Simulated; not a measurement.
# Orthosilicic acid (SiH4O4): a spread of methods and bases

How do the results and run time of orthosilicic acid (SiH4O4) respond when the settings are drawn wide?

Computed with an electronic-structure code, Gaussian basis. Level: the settings change from run to run.

## (1) The geometry

An earlier PBE0-D4 in a triple-zeta def2 set relaxation fixed the geometry.

SMILES `O[Si](O)(O)O`, 9 atoms, charge 0, spin multiplicity 1.

Atoms are counted from 1 here; the program's logs count them from 0.

Bond lengths: O1–Si2 1.631 Å, O1–H6 0.958 Å, Si2–O3 1.631 Å, Si2–O4 1.631 Å, Si2–O5 1.631 Å, O3–H7 0.958 Å, O4–H8 0.958 Å, O5–H9 0.958 Å. Angles: Si2–O1–H6 116.6°, O1–Si2–O3 106.4°, O1–Si2–O4 115.8°, O1–Si2–O5 106.4°, O3–Si2–O4 106.4°, O3–Si2–O5 115.8°, O4–Si2–O5 106.4°, Si2–O3–H7 116.6°, Si2–O4–H8 116.6°, Si2–O5–H9 116.6°.

## (2) PBE/x2c-TZVPPall

Options: D3(BJ) dispersion.

in.yaml

```yaml
crystal:
  periodic: [false, false, false]
  atoms:
    - {symbol: O, position_ang: [-0.969063, 0.776327, -1.057561]}
    - {symbol: Si, position_ang: [-0.000026, -0.000002, -0.000043]}
    - {symbol: O, position_ang: [1.527557, 0.433665, -0.372193]}
    - {symbol: O, position_ang: [-0.043146, -1.629307, -0.059865]}
    - {symbol: O, position_ang: [-0.515439, 0.419344, 1.489445]}
    - {symbol: H, position_ang: [-0.639600, 0.869499, -1.952410]}
    - {symbol: H, position_ang: [2.226326, -0.134855, -0.045880]}
    - {symbol: H, position_ang: [-0.768247, -2.056200, 0.398349]}
    - {symbol: H, position_ang: [-0.818362, 1.321538, 1.600168]}
basis:
  gaussian: {orbitals: x2c-TZVPPall}
hamiltonian: {xc: {name: PBE}, dispersion: d3bj}
output: {forces: true}
```

Command:

```console
$ dft run in.yaml --threads 2 --pin off --events-out ev --progress --plain --max-ram 32768MiB --backend cpu
```

What it wrote, shortened:

```text
Functional definition: PBE
  name "PBE"
  cite "Perdew, Burke & Ernzerhof, Phys. Rev. Lett. 77, 3865 (1996) doi:10.1103/PhysRevLett.77.3865"
  parent pbe
[...]
1142 factors; their error is unknown
[...]
mean field -16150.52709476 eV, -593.5209235119 hartree, gradient 2.6e-5 eV, S^2 0.000000; 0 other end points of the search recorded, 0 dependent functions left out
[...]
reference -16150.52713115 eV, -593.5209248492 hartree; 25, 25 occupied and 197, 197 virtual orbitals, 1142 factors
Total energy: -16150.68341239 eV, -593.5266680791 hartree
Relativity: scalar
Atom 0 at    -0.969063     0.776327    -1.057561 Å, force    -0.490100     0.244370     0.043186 eV/Å
Atom 1 at    -0.000026    -0.000002    -0.000043 Å, force     0.000154     0.000018     0.000043 eV/Å
Atom 2 at     1.527557     0.433665    -0.372193 Å, force     0.216989     0.409511    -0.295207 eV/Å
Atom 3 at    -0.043146    -1.629307    -0.059865 Å, force     0.328818    -0.380324    -0.221610 eV/Å
Atom 4 at    -0.515439     0.419344     1.489445 Å, force    -0.055649    -0.273474     0.473208 eV/Å
Atom 5 at    -0.639600     0.869499    -1.952410 Å, force     0.149948     0.040102    -0.413038 eV/Å
Atom 6 at     2.226326    -0.134855    -0.045880 Å, force     0.322281    -0.259894     0.153112 eV/Å
Atom 7 at    -0.768247    -2.056200     0.398349 Å, force    -0.336050    -0.196853     0.208095 eV/Å
Atom 8 at    -0.818362     1.321538     1.600168 Å, force    -0.136390     0.416544     0.052211 eV/Å
Dipole moment:     0.000057    -0.000022     0.000126 e Å
```

Wall time 4.7 s (2 threads, shared host).

Largest force 0.549 eV/Å, dipole 0.00 D.

## (3) wB97X/cc-pVTZ-DK

Set apart from the defaults: a point charge of 1.00 e beside it, the search for lower states set to full.

in.yaml, as its differences from that of step 2:

```diff
@@ -13,4 +13,5 @@
 basis:
-  gaussian: {orbitals: x2c-TZVPPall}
-hamiltonian: {xc: {name: PBE}, dispersion: d3bj}
+  gaussian: {orbitals: cc-pVTZ-DK, point_charges: [{charge: 1.00, position_ang: [7.155, 0.768, 0.779]}]}
+hamiltonian: {xc: {name: wB97X}}
+scf: {lower_state_search: full}
 output: {forces: true}
```

The command is unchanged.

What it wrote, shortened:

```text
Functional definition: wB97X
  name "wB97X"
  cite "Chai & Head-Gordon, J. Chem. Phys. 128, 084106 (2008) doi:10.1063/1.2834918"
  cite "Becke, J. Chem. Phys. 107, 8554 (1997) doi:10.1063/1.475007"
[...]
  # The coefficients of nought are those of the uniform gas.
[...]
      + exact_x_lr(omega)
[...]
      + integral(e_c_pw_opposite_spin*poly(b97_u_opposite, 1, cos1, cos2, cos3, cos4))
1193 factors; their error is unknown
244 factors; integrals over basis functions are off by at most 7.1e-6 eV
[...]
mean field -16160.43059965 eV, -593.8848706037 hartree, gradient 2.2e-5 eV, S^2 0.000000; 0 other end points of the search recorded, 0 dependent functions left out
[...]
reference -16160.43057080 eV, -593.8848695438 hartree; 25, 25 occupied and 185, 185 virtual orbitals, 1193 factors
Total energy: -16160.43057080 eV, -593.8848695438 hartree
Relativity: scalar
Atom 0 at    -0.969063     0.776327    -1.057561 Å, force     0.092188     0.100175    -0.208783 eV/Å
Atom 1 at    -0.000026    -0.000002    -0.000043 Å, force    -0.672954    -0.118921     0.027815 eV/Å
Atom 2 at     1.527557     0.433665    -0.372193 Å, force     0.807812     0.090336    -0.021025 eV/Å
Atom 3 at    -0.043146    -1.629307    -0.059865 Å, force     0.058184    -0.203780     0.057892 eV/Å
Atom 4 at    -0.515439     0.419344     1.489445 Å, force     0.069040     0.194024     0.198302 eV/Å
Atom 5 at    -0.639600     0.869499    -1.952410 Å, force    -0.114145     0.001209     0.058753 eV/Å
Atom 6 at     2.226326    -0.134855    -0.045880 Å, force    -0.270074     0.004248    -0.061154 eV/Å
Atom 7 at    -0.768247    -2.056200     0.398349 Å, force     0.054592     0.016087    -0.061842 eV/Å
Atom 8 at    -0.818362     1.321538     1.600168 Å, force    -0.032384    -0.099663     0.012380 eV/Å
Dipole moment:    -0.103666    -0.007672    -0.008375 e Å
```

Wall time 14 s (2 threads, shared host); peak memory 0.62 GiB.

Largest force 0.813 eV/Å, dipole 0.50 D.

## (4) B3LYP5/cc-pVDZ

Set apart from the defaults: high accuracy, the search for lower states set to full.

in.yaml, as its differences from that of step 3:

```diff
@@ -13,4 +13,5 @@
 basis:
-  gaussian: {orbitals: cc-pVTZ-DK, point_charges: [{charge: 1.00, position_ang: [7.155, 0.768, 0.779]}]}
-hamiltonian: {xc: {name: wB97X}}
+  gaussian: {orbitals: cc-pVDZ}
+hamiltonian: {xc: {name: B3LYP5}}
+accuracy: high
 scf: {lower_state_search: full}
```

Same command.

What it wrote, shortened:

```text
Functional definition: B3LYP5
  name "B3LYP5"
  cite "Stephens, Devlin, Chabalowski & Frisch, J. Phys. Chem. 98, 11623 (1994) doi:10.1021/j100096a001"
  cite "Becke, Phys. Rev. A 38, 3098 (1988) doi:10.1103/PhysRevA.38.3098"
  cite "Lee, Yang & Parr, Phys. Rev. B 37, 785 (1988) doi:10.1103/PhysRevB.37.785"
  cite "Vosko, Wilk & Nusair, Can. J. Phys. 58, 1200 (1980) doi:10.1139/p80-159"
[...]
2094 factors; integrals over basis functions are off by at most 3.5e-9 eV
[...]
mean field -16131.11556933 eV, -592.8075631100 hartree, gradient 1.8e-8 eV, S^2 0.000000; 0 other end points of the search recorded, 0 dependent functions left out
[...]
reference -16131.11560761 eV, -592.8075645167 hartree; 25, 25 occupied and 69, 69 virtual orbitals, 2094 factors
Total energy: -16131.11560761 eV, -592.8075645167 hartree
Atom 0 at    -0.969063     0.776327    -1.057561 Å, force    -0.958534     0.617427    -0.485369 eV/Å
Atom 1 at    -0.000026    -0.000002    -0.000043 Å, force     0.000162    -0.000001     0.000055 eV/Å
Atom 2 at     1.527557     0.433665    -0.372193 Å, force     0.969703     0.615053    -0.465871 eV/Å
Atom 3 at    -0.043146    -1.629307    -0.059865 Å, force     0.293625    -1.177774    -0.249006 eV/Å
Atom 4 at    -0.515439     0.419344     1.489445 Å, force    -0.304721    -0.054588     1.199823 eV/Å
Atom 5 at    -0.639600     0.869499    -1.952410 Å, force     0.154335     0.024100    -0.371155 eV/Å
Atom 6 at     2.226326    -0.134855    -0.045880 Å, force     0.278660    -0.248943     0.150621 eV/Å
Atom 7 at    -0.768247    -2.056200     0.398349 Å, force    -0.315100    -0.159500     0.194194 eV/Å
Atom 8 at    -0.818362     1.321538     1.600168 Å, force    -0.118130     0.384226     0.026709 eV/Å
Dipole moment:     0.000060    -0.000024     0.000134 e Å
```

Run time: 8.5 s. Hardware: 2 threads, shared host.

Largest force 1.239 eV/Å, dipole 0.00 D.

## (5) B2GP-PLYP/def2-TZVPP

This run has charge +1, multiplicity 2, atoms shaken by 0.15 Å, a grid of angular degree 11, finite nuclei, the search for lower states set to full.

in.yaml

```yaml
crystal:
  periodic: [false, false, false]
  atoms:
    - {symbol: O, position_ang: [-0.906516, 0.549508, -0.814503]}
    - {symbol: Si, position_ang: [-0.049945, -0.008208, 0.076127]}
    - {symbol: O, position_ang: [1.327649, 0.205101, -0.198927]}
    - {symbol: O, position_ang: [-0.136168, -1.603595, -0.278041]}
    - {symbol: O, position_ang: [-0.495706, 0.624924, 1.483168]}
    - {symbol: H, position_ang: [-0.744998, 0.774793, -1.812926]}
    - {symbol: H, position_ang: [2.293077, -0.220962, -0.367976]}
    - {symbol: H, position_ang: [-0.754444, -2.050197, 0.374126]}
    - {symbol: H, position_ang: [-0.807425, 1.549972, 1.748521]}
basis:
  gaussian: {orbitals: def2-TZVPP, final_grid: {core_spheres: 5, valence_spheres: 4, degree: 11}, nuclear_model: gaussian}
total_charge: 1
magnetization: {spin_polarized: true, initial_magnetization: 1}
hamiltonian: {xc: {name: B2GP-PLYP}}
scf: {lower_state_search: full}
```

The command is unchanged.

What it wrote, shortened:

```text
Functional definition: B2GP-PLYP
  name "B2GP-PLYP"
  cite "Karton, Tarnopolsky, Lamère, Schatz & Martin, J. Phys. Chem. A 112, 12868 (2008) doi:10.1021/jp801805p"
  cite "Becke, Phys. Rev. A 38, 3098 (1988) doi:10.1103/PhysRevA.38.3098"
  cite "Lee, Yang & Parr, Phys. Rev. B 37, 785 (1988) doi:10.1103/PhysRevB.37.785"
[...]
1369 factors; integrals over basis functions are off by at most 9.1e-4 eV
[...]
mean field -16103.36740695 eV, -591.7878369511 hartree, gradient 8.8e-6 eV, S^2 0.759421; 5 other end points of the search recorded, 0 dependent functions left out
9 core orbitals not correlated: weight in the atoms' cores, before any rotation towards them, 1.000 or more for the frozen orbitals, at most 0.000 for the correlated occupied ones
reference -16103.36755067 eV, -591.7878422327 hartree; 16, 15 occupied and 197, 198 virtual orbitals, 1369 factors
second order -31.65490380 eV of doubles, -0.00000000 eV of singles
Total energy: -16114.76331604 eV, -592.2066288856 hartree
```

Run time: 42 s. Hardware: 2 threads, shared host; peak memory 0.76 GiB.

⟨S²⟩ 0.759.

## (6) BHLYP/aug-cc-pVTZ

Set apart from the defaults: charge -1, multiplicity 2, atoms shaken by 0.08 Å, D3(BJ) with three-body dispersion.

in.yaml

```yaml
crystal:
  periodic: [false, false, false]
  atoms:
    - {symbol: O, position_ang: [-0.940694, 0.761245, -1.125927]}
    - {symbol: Si, position_ang: [0.031070, 0.051424, 0.154016]}
    - {symbol: O, position_ang: [1.523234, 0.419904, -0.224999]}
    - {symbol: O, position_ang: [-0.032095, -1.722248, -0.010585]}
    - {symbol: O, position_ang: [-0.599638, 0.431251, 1.447024]}
    - {symbol: H, position_ang: [-0.638750, 0.932867, -1.902170]}
    - {symbol: H, position_ang: [2.280283, -0.032416, -0.191493]}
    - {symbol: H, position_ang: [-0.749509, -1.979181, 0.337180]}
    - {symbol: H, position_ang: [-0.897498, 1.410663, 1.643355]}
basis:
  gaussian: {orbitals: aug-cc-pVTZ}
total_charge: -1
magnetization: {spin_polarized: true, initial_magnetization: 1}
hamiltonian: {xc: {name: BHLYP}, dispersion: d3bjatm}
output: {forces: true}
```

Same command.

What it wrote, shortened:

```text
Functional definition: BHLYP
  name "BHLYP"
  cite "Becke, J. Chem. Phys. 98, 1372 (1993) doi:10.1063/1.464304"
  cite "Becke, Phys. Rev. A 38, 3098 (1988) doi:10.1103/PhysRevA.38.3098"
  cite "Lee, Yang & Parr, Phys. Rev. B 37, 785 (1988) doi:10.1103/PhysRevB.37.785"
[...]
1571 factors; their error is unknown
[...]
mean field -16134.33556602 eV, -592.9258958060 hartree, gradient 1.9e-5 eV, S^2 0.750096; 7 other end points of the search recorded, 0 dependent functions left out
[...]
reference -16134.33569444 eV, -592.9259005251 hartree; 26, 25 occupied and 300, 301 virtual orbitals, 1571 factors
Total energy: -16134.55228516 eV, -592.9338600873 hartree
Atom 0 at    -0.940694     0.761245    -1.125927 Å, force    -1.707278    -2.552247     9.344799 eV/Å
Atom 1 at     0.031070     0.051424     0.154016 Å, force     0.099348    -3.788985    -8.225008 eV/Å
Atom 2 at     1.523234     0.419904    -0.224999 Å, force    -2.764787     3.048781    -0.358747 eV/Å
Atom 3 at    -0.032095    -1.722248    -0.010585 Å, force     7.946309     6.119341    -3.357404 eV/Å
Atom 4 at    -0.599638     0.431251     1.447024 Å, force    -3.182561     4.489123     5.766436 eV/Å
Atom 5 at    -0.638750     0.932867    -1.902170 Å, force     3.128251     1.409561    -6.971746 eV/Å
Atom 6 at     2.280283    -0.032416    -0.191493 Å, force     3.709466    -2.529033     0.377129 eV/Å
Atom 7 at    -0.749509    -1.979181     0.337180 Å, force    -8.070414    -3.300312     3.881635 eV/Å
Atom 8 at    -0.897498     1.410663     1.643355 Å, force     0.841666    -2.896228    -0.457094 eV/Å
Dipole moment:     0.181103    -0.843190    -0.743145 e Å
```

It took 51 s on 2 threads, shared host; peak memory 1.4 GiB.

Largest force 10.576 eV/Å, ⟨S²⟩ 0.750.

[end of part 1 of 2]
